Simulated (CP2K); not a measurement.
# AsH3 (arsine): PBE/DZVP-MOLOPT-SR-GTH (core potential)

What is the vertical ionisation energy of AsH3 (arsine) at PBE/DZVP-MOLOPT-SR-GTH (core potential)? 

Program for the calculation: CP2K 2026.2.

1 further run of the same task is left out (set aside as unsound or not needed).

**Experimental background.**

NIST CCCBDB quotes, for the gas: dipole moment 0.2 D.

How close the calculation comes is told below.

### 1 Starting point

AsH3 has 4 atoms, charge 0, and is taken as a singlet. As SMILES, `[AsH3]`. The shape is that of a PBE0-D4/def2-TZVP optimisation.

Bond lengths: As1–H2 1.522 Å, As1–H3 1.522 Å, As1–H4 1.522 Å. Angles: H2–As1–H3 92.0°, H2–As1–H4 92.0°, H3–As1–H4 92.0°.

### 2 A single-point energy at PBE/DZVP-MOLOPT-SR-GTH (core potential)

Input file mol.inp:

```
&GLOBAL
 PROJECT_NAME mol
 RUN_TYPE ENERGY
 PRINT_LEVEL MEDIUM
&END GLOBAL
&FORCE_EVAL
 METHOD Quickstep
 &DFT
  BASIS_SET_FILE_NAME BASIS_MOLOPT
  POTENTIAL_FILE_NAME GTH_POTENTIALS
  &QS
   METHOD GPW
   EPS_DEFAULT 1.0E-10
  &END QS
  &MGRID
   CUTOFF 400
   REL_CUTOFF 50
   NGRIDS 4
  &END MGRID
  &POISSON
   PERIODIC NONE
   POISSON_SOLVER MULTIPOLE
  &END POISSON
  &SCF
   SCF_GUESS ATOMIC
   EPS_SCF 1.0E-06
   MAX_SCF 30
   &OT
    MINIMIZER DIIS
    PRECONDITIONER FULL_ALL
   &END OT
   &OUTER_SCF
    EPS_SCF 1.0E-06
    MAX_SCF 8
   &END OUTER_SCF
  &END SCF
  ! functional
  &XC
   &XC_FUNCTIONAL PBE
   &END XC_FUNCTIONAL
  &END XC
  &PRINT
   &MOMENTS
    PERIODIC F
    REFERENCE COM
    MAX_MOMENT 1
   &END MOMENTS
   &MO_CUBES
    NLUMO 3
    NHOMO -1
    WRITE_CUBE F
   &END MO_CUBES
   &HIRSHFELD OFF
   &END HIRSHFELD
  &END PRINT
 &END DFT
 &SUBSYS
  ! vacuum box
  &CELL
   ABC 9 8.3 8.8
   PERIODIC NONE
  &END CELL
  &COORD
   As    -0.215800     0.487600    -0.346000
   H      0.349900     0.630300     1.059400
   H     -1.068000    -0.705500     0.061100
   H      0.933900    -0.412500    -0.774500
  &END COORD
  &TOPOLOGY
   &CENTER_COORDINATES
   &END CENTER_COORDINATES
  &END TOPOLOGY
  &KIND As
   BASIS_SET DZVP-MOLOPT-SR-GTH-q5
   POTENTIAL GTH-PBE-q5
  &END KIND
  &KIND H
   BASIS_SET DZVP-MOLOPT-SR-GTH-q1
   POTENTIAL GTH-PBE-q1
  &END KIND
 &END SUBSYS
&END FORCE_EVAL
```

On the command line:

```sh
$ OMP_NUM_THREADS=1 cp2k.psmp -i mol.inp > mol.out 2>&1
```

The log of the run:

```text
CP2K| version string:                                       CP2K version 2026.2
[...]
 GLOBAL| Method name                                                        CP2K
[...]
 GLOBAL| Run type                                                         ENERGY
[...]
 DFT| Spin restricted Kohn-Sham (RKS) calculation                            RKS
 DFT| Multiplicity                                                             1
[...]
 DFT| Charge                                                                   0
[...]
 FUNCTIONAL| PBE:
 QS| Method:                                                                 GPW
[...]
 QS| Density cutoff [a.u.]:                                                200.0
[...]
 QS| Relative density cutoff [a.u.]:                                        25.0
[...]
                             - Atoms:                                          4
[...]
                             - Spherical basis functions:                     28
[...]
 Number of electrons:                                                          8
[...]
     1 OT DIIS     0.15E+00    0.8     0.25492154        -6.8637076980 -6.86E+00
[...]
    24 OT DIIS     0.15E+00    0.8     0.00000058        -8.0326168604 -9.93E-12
  *** SCF run converged in    24 steps ***
[...]
  Overlap energy of the core charge distribution:               0.00000127891814
  Self energy of the core charge distribution:                -17.79367148112155
  Core Hamiltonian energy:                                      4.45387619376414
  Hartree energy:                                               7.88697942925008
  Exchange-correlation energy:                                 -2.57980228120990
  Total energy:                                                -8.03261686039909
[...]
                     Mulliken Population Analysis
 #  Atom  Element  Kind  Atomic population                           Net charge
       1     As       1          5.423847                             -0.423847
       2     H        2          0.858838                              0.141162
       3     H        2          0.858529                              0.141471
       4     H        2          0.858786                              0.141214
 # Total charge                              8.000000                  0.000000
[...]
  Dipole moment [Debye]
    X=  0.1578679E+00 Y= -0.3668163E+00 Z=  0.2577255E+00  Total=      0.4752882
[...]
 HOMO - LUMO gap [eV] :    7.531509
 ENERGY| Total FORCE_EVAL ( QS ) energy [hartree]             -8.032616860399092
[...]
```

Run time: 21 s. Hardware: 1 thread of Arm Neoverse V1, shared host; peak memory 0.58 GiB.

### 3 The doublet cation

Input file molecule.inp:

```
&GLOBAL
 PROJECT_NAME molecule
 RUN_TYPE ENERGY
 PRINT_LEVEL MEDIUM
&END GLOBAL
&FORCE_EVAL
 METHOD Quickstep
 &DFT
  BASIS_SET_FILE_NAME BASIS_MOLOPT
  POTENTIAL_FILE_NAME GTH_POTENTIALS
  CHARGE 1
  MULTIPLICITY 2
  UNRESTRICTED_KOHN_SHAM T
  &QS
   METHOD GPW
   EPS_DEFAULT 1.0E-10
  &END QS
  &MGRID
   CUTOFF 400
   REL_CUTOFF 50
   NGRIDS 4
  &END MGRID
  &POISSON
   PERIODIC NONE
   POISSON_SOLVER MULTIPOLE
  &END POISSON
  &SCF
   SCF_GUESS ATOMIC
   EPS_SCF 1.0E-06
   MAX_SCF 50
   &OT ON
    MINIMIZER DIIS
    PRECONDITIONER FULL_SINGLE_INVERSE
   &END OT
   &OUTER_SCF
    EPS_SCF 1.0E-06
    MAX_SCF 5
   &END OUTER_SCF
  &END SCF
  &XC
   &XC_FUNCTIONAL PBE
   &END XC_FUNCTIONAL
  &END XC
  &PRINT
   &MOMENTS
    PERIODIC F
    REFERENCE COM
    MAX_MOMENT 1
   &END MOMENTS
   &MO_CUBES
    NLUMO 5
    NHOMO -1
    WRITE_CUBE F
   &END MO_CUBES
   &HIRSHFELD OFF
   &END HIRSHFELD
  &END PRINT
 &END DFT
 &SUBSYS
  &CELL
   ABC [angstrom] 9 8.3 8.8
   PERIODIC NONE
  &END CELL
  &COORD
   As     4.351250     4.675200     3.911550
   H      4.916950     4.817900     5.316950
   H      3.499050     3.482100     4.318650
   H      5.500950     3.775100     3.483050
  &END COORD
  &KIND As
   BASIS_SET DZVP-MOLOPT-SR-GTH-q5
   POTENTIAL GTH-PBE-q5
  &END KIND
  &KIND H
   BASIS_SET DZVP-MOLOPT-SR-GTH-q1
   POTENTIAL GTH-PBE-q1
  &END KIND
 &END SUBSYS
&END FORCE_EVAL
```

On the command line:

```sh
$ OMP_NUM_THREADS=1 cp2k.psmp -i molecule.inp > molecule.out 2>&1
```

The log of the run:

```text
CP2K| version string:                                       CP2K version 2026.2
[...]
 GLOBAL| Method name                                                        CP2K
[...]
 GLOBAL| Run type                                                         ENERGY
[...]
 DFT| Spin unrestricted (spin-polarized) Kohn-Sham calculation               UKS
 DFT| Multiplicity                                                             2
[...]
 DFT| Charge                                                                   1
[...]
 FUNCTIONAL| PBE:
 QS| Method:                                                                 GPW
[...]
 QS| Density cutoff [a.u.]:                                                200.0
[...]
 QS| Relative density cutoff [a.u.]:                                        25.0
[...]
                             - Atoms:                                          4
[...]
                             - Spherical basis functions:                     28
[...]
 Number of electrons:                                                          4
[...]
     1 OT DIIS     0.80E-01    1.3     0.12701803        -6.6327903774 -6.63E+00
[...]
    45 OT DIIS     0.80E-01    1.3     0.00000083        -7.6496349233 -1.01E-10
  *** SCF run converged in    45 steps ***
[...]
  Overlap energy of the core charge distribution:               0.00000127891814
  Self energy of the core charge distribution:                -17.79367148112155
  Core Hamiltonian energy:                                      4.12461636333781
  Hartree energy:                                               8.30642487884754
  Exchange-correlation energy:                                 -2.28700596328516
  Total energy:                                                -7.64963492330322
[...]
                     Mulliken Population Analysis
 #  Atom  Element  Kind  Atomic population (alpha,beta) Net charge  Spin moment
       1     As       1         2.752861     1.930774     0.316365     0.822086
       2     H        2         0.415916     0.356066     0.228018     0.059850
       3     H        2         0.415508     0.356722     0.227770     0.058787
       4     H        2         0.415715     0.356438     0.227847     0.059277
 # Total charge and spin        4.000000     3.000000     1.000000     1.000000
[...]
  Dipole moment [Debye]
    X=  0.2855276E+00 Y= -0.6529894E+00 Z=  0.4637232E+00  Total=      0.8502708
[...]
 HOMO - LUMO gap [eV] :    2.543607
 ENERGY| Total FORCE_EVAL ( QS ) energy [hartree]             -7.649634923303223
[...]
```

Wall time 64 s (1 thread of Arm Neoverse V1, shared host); peak memory 0.73 GiB.

### 4 Outcome

At PBE/DZVP-MOLOPT-SR-GTH (core potential):

| quantity | value |
| --- | --- |
| singlet AsH3: total energy | -8.03262 Eh |
| singlet AsH3: dipole moment | 0.48 D |
| singlet AsH3: HOMO energy | -6.66 eV |
| singlet AsH3: LUMO energy | 0.87 eV |
| singlet AsH3: HOMO–LUMO gap | 7.53 eV |
| doublet cation: total energy | -7.64963 Eh |
| doublet cation: HOMO energy (highest over α and β) | -15.97 eV |
| doublet cation: LUMO energy (lowest over α and β) | -14.00 eV |
| doublet cation: ⟨S²⟩ | 0.752 |
| vertical ionisation energy (to the doublet cation) | 10.421 eV |

**Reading.** Removing an electron at fixed nuclei costs 10.42 eV (240 kcal/mol). The negative HOMO energy of the first species, 6.66 eV, lies 3.76 eV below that difference. At PBE/DZVP-MOLOPT-SR-GTH: The measured dipole moment is 0.20 D (NIST CCCBDB); the computed value is 0.28 D (138 %) too high.
